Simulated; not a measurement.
Molecular dynamics of Sn$_{2}$ClF$_{3}$

input.yaml

```yaml
accuracy: low
crystal:
  lattice:
    - [7.95216, 0.0, 0.0]
    - [0.0, 7.95216, 0.0]
    - [0.0, 0.0, 7.95216]
  atoms:
    - { symbol: Sn, position: [0.0994711, 0.9005289, 0.4005289] }
    - { symbol: Sn, position: [0.4005289, 0.0994711, 0.9005289] }
    - { symbol: Sn, position: [0.9005289, 0.4005289, 0.0994711] }
    - { symbol: Sn, position: [0.5994711, 0.5994711, 0.5994711] }
    - { symbol: Sn, position: [0.5696899, 0.0696899, 0.4303101] }
    - { symbol: Sn, position: [0.0696899, 0.4303101, 0.5696899] }
    - { symbol: Sn, position: [0.4303101, 0.5696899, 0.0696899] }
    - { symbol: Sn, position: [0.9303101, 0.9303101, 0.9303101] }
    - { symbol: Cl, position: [0.259378, 0.259378, 0.259378] }
    - { symbol: Cl, position: [0.740622, 0.759378, 0.240622] }
    - { symbol: Cl, position: [0.759378, 0.240622, 0.740622] }
    - { symbol: Cl, position: [0.240622, 0.740622, 0.759378] }
    - { symbol: F, position: [0.3710025, 0.8821738, 0.3736075] }
    - { symbol: F, position: [0.8710025, 0.6178262, 0.6263925] }
    - { symbol: F, position: [0.6289975, 0.3821738, 0.1263925] }
    - { symbol: F, position: [0.1289975, 0.1178262, 0.8736075] }
    - { symbol: F, position: [0.3821738, 0.1263925, 0.6289975] }
    - { symbol: F, position: [0.8821738, 0.3736075, 0.3710025] }
    - { symbol: F, position: [0.6178262, 0.6263925, 0.8710025] }
    - { symbol: F, position: [0.8736075, 0.1289975, 0.1178262] }
    - { symbol: F, position: [0.6263925, 0.8710025, 0.6178262] }
    - { symbol: F, position: [0.1263925, 0.6289975, 0.3821738] }
    - { symbol: F, position: [0.3736075, 0.3710025, 0.8821738] }
    - { symbol: F, position: [0.1178262, 0.8736075, 0.1289975] }
basis:
  ecutwfc: 200.0
kpoints:
  mp_grid: { grid: [1, 1, 1] }
hamiltonian:
  xc: pbesol
scf:
  occupations: { method: fermi_dirac, width: 0.05 }
  lower_state_search: "off"
md:
  timestep: 2
  n_steps: 200
  ensemble: nve
  temperature: 1400.0
  initial_velocities: maxwell_boltzmann
  seed: 761845
```

Launched with:

```bash
$ dft run input.yaml --threads 1 --pin off --max-ram 3072MiB --backend cpu --events-out ev --progress --plain --runs-dir out
```

It starts from an unrelaxed structure (largest force component 0.40 eV/Å).

Output, in part (step lines):

```
md step     0: t =     0.00 fs  T =  1400.0 K  F+E_penalty+E_count = -61294.34244078 eV  E_kin = 4.162172 eV  conserved = -61290.18026881 eV  (10 SCF iters)
md step     1: t =     2.00 fs  T =  1371.3 K  F+E_penalty+E_count = -61294.25573185 eV  E_kin = 4.076706 eV  conserved = -61290.17902562 eV  (8 SCF iters)
md step     2: t =     4.00 fs  T =  1314.5 K  F+E_penalty+E_count = -61294.08479161 eV  E_kin = 3.907989 eV  conserved = -61290.17680256 eV  (8 SCF iters)
md step     3: t =     6.00 fs  T =  1240.1 K  F+E_penalty+E_count = -61293.86095935 eV  E_kin = 3.686646 eV  conserved = -61290.17431331 eV  (8 SCF iters)
md step     4: t =     8.00 fs  T =  1159.8 K  F+E_penalty+E_count = -61293.62009948 eV  E_kin = 3.447944 eV  conserved = -61290.17215536 eV  (8 SCF iters)
md step     5: t =    10.00 fs  T =  1084.2 K  F+E_penalty+E_count = -61293.39387562 eV  E_kin = 3.223236 eV  conserved = -61290.17063993 eV  (6 SCF iters)
md step     6: t =    12.00 fs  T =  1020.9 K  F+E_penalty+E_count = -61293.20482745 eV  E_kin = 3.034994 eV  conserved = -61290.16983329 eV  (5 SCF iters)
md step     7: t =    14.00 fs  T =   973.9 K  F+E_penalty+E_count = -61293.06496931 eV  E_kin = 2.895297 eV  conserved = -61290.16967214 eV  (4 SCF iters)
[... lines left out ...]
md step   200: t =   400.00 fs  T =   795.5 K  F+E_penalty+E_count = -61292.53825916 eV  E_kin = 2.365035 eV  conserved = -61290.17322434 eV  (8 SCF iters)
```

The steps, from the saved trajectory:

```
time (fs)  T (K)  potential energy less start (eV)  conserved less start (meV/atom)
      0.0   1400                             0.000                             0.00
     12.0   1021                             1.138                             0.43
     24.0    923                             1.423                             0.26
     36.0    828                             1.710                             0.37
     48.0    817                             1.740                             0.26
     60.0    767                             1.891                             0.36
     72.0    784                             1.836                             0.21
     84.0    669                             2.182                             0.39
     96.0    795                             1.803                             0.18
    108.0    737                             1.978                             0.35
    120.0    810                             1.761                             0.27
    132.0    824                             1.721                             0.30
    144.0    785                             1.835                             0.31
    156.0    742                             1.962                             0.29
    168.0    673                             2.168                             0.33
    180.0    689                             2.120                             0.30
    192.0    687                             2.127                             0.33
    204.0    745                             1.955                             0.28
    216.0    747                             1.949                             0.30
    228.0    756                             1.921                             0.30
    240.0    805                             1.777                             0.33
    252.0    917                             1.442                             0.24
    264.0    824                             1.719                             0.29
    276.0    733                             1.993                             0.36
    288.0    864                             1.598                             0.22
    300.0    755                             1.926                             0.30
    312.0    656                             2.220                             0.31
    324.0    571                             2.472                             0.30
    336.0    575                             2.462                             0.37
    348.0    777                             1.858                             0.19
    360.0    648                             2.246                             0.38
    372.0    660                             2.207                             0.33
    384.0    757                             1.919                             0.30
    396.0    800                             1.791                             0.29
```

The run went to its last step. The conserved energy stayed within 0.44 meV per atom of its start (net change 0.29 meV per atom), so the integration is sound. The temperature averaged 0.53 of the 1400 K drawn at the start: a run that starts near a minimum puts about half its kinetic energy into the potential. A run of 0.4 ps of so small a system gives no equilibrium averages. The plane-wave cutoff is below what these datasets need, so energies and pressures aren't converged. Limits of this set-up: coarse k mesh, low accuracy level.

Mean squared displacements from the first frame to the last, about the centre of mass: Sn 0.51 Å², Cl 0.86 Å², F 0.79 Å².

Last frame:

```xyz
24
Lattice="7.9522 0.0000 0.0000 0.0000 7.9522 0.0000 0.0000 0.0000 7.9522" Properties=species:S:1:pos:R:3
Sn 1.269 7.583 2.729
Sn 2.712 1.197 6.782
Sn 6.381 2.782 0.987
Sn 5.179 4.521 5.296
Sn 4.840 0.112 3.609
Sn 1.417 3.884 4.524
Sn 3.372 4.713 0.770
Sn 7.062 7.253 7.100
Cl 1.327 2.431 1.882
Cl 5.466 5.277 2.495
Cl 5.404 1.659 6.439
Cl 2.817 6.074 6.069
F 3.240 7.644 1.807
F 7.612 4.690 5.411
F 4.065 2.580 0.950
F 0.584 0.950 6.251
F 3.030 0.935 4.628
F 5.777 2.200 3.239
F 5.362 5.010 7.594
F 6.680 0.560 0.892
F 5.736 6.727 5.263
F 1.348 5.370 2.865
F 2.591 3.264 6.340
F 0.700 7.173 0.711
```

Time of the run: 6 min on 1 thread of Arm Neoverse V1 (shared host), peak memory 0.35 GiB.
